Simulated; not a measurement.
**InAs: Cu on a In site**

What does Cu on a In site do to the electrons of InAs (F-43m host)? The defect is relaxed in a supercell and its densities are compared with the perfect crystal's.

The COD entry's cell or inner coordinates are ideal or old and differ from later refinements, so a difference from it is no clean test against experiment.

Method: DFT PBE, scalar-relativistic, plane waves, PAW.

### Step 1. Starting point

The structure is cubic, space group F-43m (No. 216). The conventional cell has a = 6.036 Å, b = 6.036 Å, c = 6.036 Å, α = 90.00°, β = 90.00°, γ = 90.00°. In (site symmetry -43m) is surrounded by 4 As at 2.61 Å. Around As (site symmetry -43m) lie 4 In at 2.61 Å.

Coordinates:

```xyz
54
Lattice="0.0000 9.0540 9.0540 9.0540 0.0000 9.0540 9.0540 9.0540 0.0000" Properties=species:S:1:pos:R:3 pbc="T T T"
In    0.0000    0.0000    0.0000
In    3.0180    3.0180    0.0000
In    6.0360    6.0360    0.0000
In    3.0180    0.0000    3.0180
In    6.0360    3.0180    3.0180
In    9.0540    6.0360    3.0180
In    6.0360    0.0000    6.0360
In    9.0540    3.0180    6.0360
In   12.0720    6.0360    6.0360
In    0.0000    3.0180    3.0180
In    3.0180    6.0360    3.0180
In    6.0360    9.0540    3.0180
In    3.0180    3.0180    6.0360
In    6.0360    6.0360    6.0360
In    9.0540    9.0540    6.0360
In    6.0360    3.0180    9.0540
In    9.0540    6.0360    9.0540
In   12.0720    9.0540    9.0540
In    0.0000    6.0360    6.0360
In    3.0180    9.0540    6.0360
In    6.0360   12.0720    6.0360
In    3.0180    6.0360    9.0540
In    6.0360    9.0540    9.0540
In    9.0540   12.0720    9.0540
In    6.0360    6.0360   12.0720
In    9.0540    9.0540   12.0720
In   12.0720   12.0720   12.0720
As    1.5090    1.5090    1.5090
As    4.5270    4.5270    1.5090
As    7.5450    7.5450    1.5090
As    4.5270    1.5090    4.5270
As    7.5450    4.5270    4.5270
As   10.5630    7.5450    4.5270
As    7.5450    1.5090    7.5450
As   10.5630    4.5270    7.5450
As   13.5810    7.5450    7.5450
As    1.5090    4.5270    4.5270
As    4.5270    7.5450    4.5270
As    7.5450   10.5630    4.5270
As    4.5270    4.5270    7.5450
As    7.5450    7.5450    7.5450
As   10.5630   10.5630    7.5450
As    7.5450    4.5270   10.5630
As   10.5630    7.5450   10.5630
As   13.5810   10.5630   10.5630
As    1.5090    7.5450    7.5450
As    4.5270   10.5630    7.5450
As    7.5450   13.5810    7.5450
As    4.5270    7.5450   10.5630
As    7.5450   10.5630   10.5630
As   10.5630   13.5810   10.5630
As    7.5450    7.5450   13.5810
As   10.5630   10.5630   13.5810
As   13.5810   13.5810   13.5810
```

The runs take a perfect supercell of 54 atoms; the defect goes to fractional position (0.000, 0.000, 0.000).

### Step 2. The perfect supercell

Input file input.yaml:

```yaml
crystal:
  lattice:
    - [0.0, 9.054, 9.054]
    - [9.054, 0.0, 9.054]
    - [9.054, 9.054, 0.0]
  atoms:
    - { symbol: In, position: [0.0, 0.0, 0.0] }
    - { symbol: In, position: [0.0, 0.0, 0.333333] }
    - { symbol: In, position: [0.0, 0.0, 0.666667] }
    - { symbol: In, position: [0.0, 0.333333, 0.0] }
    - { symbol: In, position: [0.0, 0.333333, 0.333333] }
    - { symbol: In, position: [0.0, 0.333333, 0.666667] }
    - { symbol: In, position: [0.0, 0.666667, 0.0] }
    - { symbol: In, position: [0.0, 0.666667, 0.333333] }
    - { symbol: In, position: [0.0, 0.666667, 0.666667] }
    - { symbol: In, position: [0.333333, 0.0, 0.0] }
    - { symbol: In, position: [0.333333, 0.0, 0.333333] }
    - { symbol: In, position: [0.333333, 0.0, 0.666667] }
    - { symbol: In, position: [0.333333, 0.333333, 0.0] }
    - { symbol: In, position: [0.333333, 0.333333, 0.333333] }
    - { symbol: In, position: [0.333333, 0.333333, 0.666667] }
    - { symbol: In, position: [0.333333, 0.666667, 0.0] }
    - { symbol: In, position: [0.333333, 0.666667, 0.333333] }
    - { symbol: In, position: [0.333333, 0.666667, 0.666667] }
    - { symbol: In, position: [0.666667, 0.0, 0.0] }
    - { symbol: In, position: [0.666667, 0.0, 0.333333] }
    - { symbol: In, position: [0.666667, 0.0, 0.666667] }
    - { symbol: In, position: [0.666667, 0.333333, 0.0] }
    - { symbol: In, position: [0.666667, 0.333333, 0.333333] }
    - { symbol: In, position: [0.666667, 0.333333, 0.666667] }
    - { symbol: In, position: [0.666667, 0.666667, 0.0] }
    - { symbol: In, position: [0.666667, 0.666667, 0.333333] }
    - { symbol: In, position: [0.666667, 0.666667, 0.666667] }
    - { symbol: As, position: [0.083333, 0.083333, 0.083333] }
    - { symbol: As, position: [0.083333, 0.083333, 0.416667] }
    - { symbol: As, position: [0.083333, 0.083333, 0.75] }
    - { symbol: As, position: [0.083333, 0.416667, 0.083333] }
    - { symbol: As, position: [0.083333, 0.416667, 0.416667] }
    - { symbol: As, position: [0.083333, 0.416667, 0.75] }
    - { symbol: As, position: [0.083333, 0.75, 0.083333] }
    - { symbol: As, position: [0.083333, 0.75, 0.416667] }
    - { symbol: As, position: [0.083333, 0.75, 0.75] }
    - { symbol: As, position: [0.416667, 0.083333, 0.083333] }
    - { symbol: As, position: [0.416667, 0.083333, 0.416667] }
    - { symbol: As, position: [0.416667, 0.083333, 0.75] }
    - { symbol: As, position: [0.416667, 0.416667, 0.083333] }
    - { symbol: As, position: [0.416667, 0.416667, 0.416667] }
    - { symbol: As, position: [0.416667, 0.416667, 0.75] }
    - { symbol: As, position: [0.416667, 0.75, 0.083333] }
    - { symbol: As, position: [0.416667, 0.75, 0.416667] }
    - { symbol: As, position: [0.416667, 0.75, 0.75] }
    - { symbol: As, position: [0.75, 0.083333, 0.083333] }
    - { symbol: As, position: [0.75, 0.083333, 0.416667] }
    - { symbol: As, position: [0.75, 0.083333, 0.75] }
    - { symbol: As, position: [0.75, 0.416667, 0.083333] }
    - { symbol: As, position: [0.75, 0.416667, 0.416667] }
    - { symbol: As, position: [0.75, 0.416667, 0.75] }
    - { symbol: As, position: [0.75, 0.75, 0.083333] }
    - { symbol: As, position: [0.75, 0.75, 0.416667] }
    - { symbol: As, position: [0.75, 0.75, 0.75] }
basis:
  ecutwfc: 420
  fft_grid_basis: typed
kpoints:
  mp_grid: { grid: [1, 1, 1] }
hamiltonian:
  xc: pbe
  pseudopotentials: { kind: paw }
scf:
  occupations: { method: gaussian, width: 0.05 }
output:
  forces: true
  stress: false
  eigenvalues: true
  bader: false
  write_density: true
  volumetric_format: npy
```

Command:

```
dft run input.yaml --threads 8 --pin off --max-ram 16384MiB --backend cpu --events-out ev --progress --plain --runs-dir out
```

Log, shortened:

```text
Warning: the atoms were moved onto the symmetric positions of the space group found under crystal.symmetry.tolerance 1.0e-5 (fractional; no operation is sought that the atoms, as they stand in a round, miss by more than twice it, and no atom is moved by as much as it), and the run uses [...]
Warning: RAYON_NUM_THREADS=8 ignored (pool sized by the plan → 8); use --threads N
[...]
Pseudopotentials: kind: paw
Pseudopotential: In, paw, valence charge 13, recommended cutoff 420 eV (normal), In.paw
Pseudopotential: As, paw, valence charge 15, recommended cutoff 420 eV (normal), As.paw
Functional definition: PBE
[...]
Crystal: 54 atoms, lattice volume = 1484.402 Å³
Basis set: ecut = 420 eV, 29003 PW (Γ), exchange–correlation on 180×180×180 points (8 copies of the dense FFT grid, shifted against one another)
[...]
SCF iter   7: F=-282256.794206 eV  HF=-282256.794206 eV  |F-HF|=3.33e-8  |Δ(HF+E_count)|=   3.14e-7  Δρ=1.22e-6  dr2=2.08e-8  ethr=1.32e-11  ⟨swp⟩=15.0  Hψ=2706  notcnv=0
[...]
SCF converged after 7 iterations
Free energy (F): -282256.794206 eV
[...]
E sigma→0 (E₀):  -282256.755640 eV
Entropy (-TS):   -0.077131 eV (-1.428 meV/atom)
Fermi energy:    8.037832 eV
[...]
--- Forces (eV/Å), atoms counted from 1 ---
  atom   1  In    -0.00000000     0.00000000    -0.00000000
  atom   2  In    -0.00000000     0.00000000    -0.00000000
  atom   3  In    -0.00000000    -0.00000000    -0.00000000
  atom   4  In     0.00000000     0.00000000    -0.00000000
  atom   5  In    -0.00000000     0.00000000    -0.00000000
  atom   6  In     0.00000000     0.00000000    -0.00000000
  atom   7  In    -0.00000000     0.00000000    -0.00000000
  atom   8  In    -0.00000000     0.00000000    -0.00000000
[...]
--- Band table (eV) ---
[...]
```

It took 15 s on 8 threads of Arm Neoverse N1, shared host; peak memory 2.2 GiB.

### Step 3. Relaxing the defect cell

Atoms within 3.2 Å of the site are nudged at random by about 0.03 Å, and the nearest get small starting moments, so that symmetry and spin can break.

Edit input.yaml of step 2 so:

```diff
@@ -6,3 +6,3 @@
   atoms:
-    - { symbol: In, position: [0.0, 0.0, 0.0] }
+    - { symbol: Cu, position: [0.0020291425, -0.0014617956, -0.0010953154], spin: 0.5 }
     - { symbol: In, position: [0.0, 0.0, 0.333333] }
@@ -33,5 +33,5 @@
     - { symbol: In, position: [0.666667, 0.666667, 0.666667] }
-    - { symbol: As, position: [0.083333, 0.083333, 0.083333] }
+    - { symbol: As, position: [0.0819535131, 0.0863316676, 0.0827791892], spin: 0.5 }
     - { symbol: As, position: [0.083333, 0.083333, 0.416667] }
-    - { symbol: As, position: [0.083333, 0.083333, 0.75] }
+    - { symbol: As, position: [0.0835569125, 0.0837511031, 0.7516528842], spin: 0.5 }
     - { symbol: As, position: [0.083333, 0.416667, 0.083333] }
@@ -39,3 +39,3 @@
     - { symbol: As, position: [0.083333, 0.416667, 0.75] }
-    - { symbol: As, position: [0.083333, 0.75, 0.083333] }
+    - { symbol: As, position: [0.0793587577, 0.7514238178, 0.0854522754], spin: 0.5 }
     - { symbol: As, position: [0.083333, 0.75, 0.416667] }
@@ -51,3 +51,3 @@
     - { symbol: As, position: [0.416667, 0.75, 0.75] }
-    - { symbol: As, position: [0.75, 0.083333, 0.083333] }
+    - { symbol: As, position: [0.7504942485, 0.0836721205, 0.0877384002], spin: 0.5 }
     - { symbol: As, position: [0.75, 0.083333, 0.416667] }
@@ -60,2 +60,4 @@
     - { symbol: As, position: [0.75, 0.75, 0.75] }
+magnetization:
+  spin_polarized: true
 basis:
@@ -73,5 +75,10 @@
   stress: false
-  eigenvalues: true
+  eigenvalues: false
   bader: false
-  write_density: true
+  write_density: false
   volumetric_format: npy
+  populations: true
+relax:
+  adjacent_minimum: "off"
+  max_steps: 30
+  f_tol: 0.05
```

Command:

```
dft run input.yaml --threads 8 --pin off --max-ram 16384MiB --backend cpu --events-out ev --progress --plain --runs-dir out
```

Log, shortened:

```text
settings of this run that can trade accuracy for cost: output.eigenvalues: false. Do not mix this run's numbers with those of runs without the same settings; the input reference describes each key
Warning: RAYON_NUM_THREADS=8 ignored (pool sized by the plan → 8); use --threads N
[...]
Pseudopotentials: kind: paw
Pseudopotential: Cu, paw, valence charge 19, recommended cutoff 420 eV (normal), Cu.paw
[...]
    45     As     15.3646     0.1335
    46     As     15.2901     0.0382
    47     As     15.2901     0.0382
    48     As     15.2901     0.0382
    49     As     15.2981     0.0259
    50     As     15.2901     0.0382
    51     As     15.2901     0.0382
    52     As     15.2901     0.0382
    53     As     15.2937     0.0270
  spilling = 0.001461 (of n_electrons = 762.000000)
settings of this run that can trade accuracy for cost: output.eigenvalues: false. Do not mix this run's numbers with those of runs without the same settings; the input reference describes each key
```

It took 2.6 min on 8 threads of Arm Neoverse N1, shared host; peak memory 3.8 GiB.

```tsv
step	energy from step 1 (eV)	largest force component (eV/Å)
1	0.000	0.996
2	-0.560	0.268
3	-0.590	0.051
4	-0.592	0.004
```

(Part 1 of 4 ends here.)
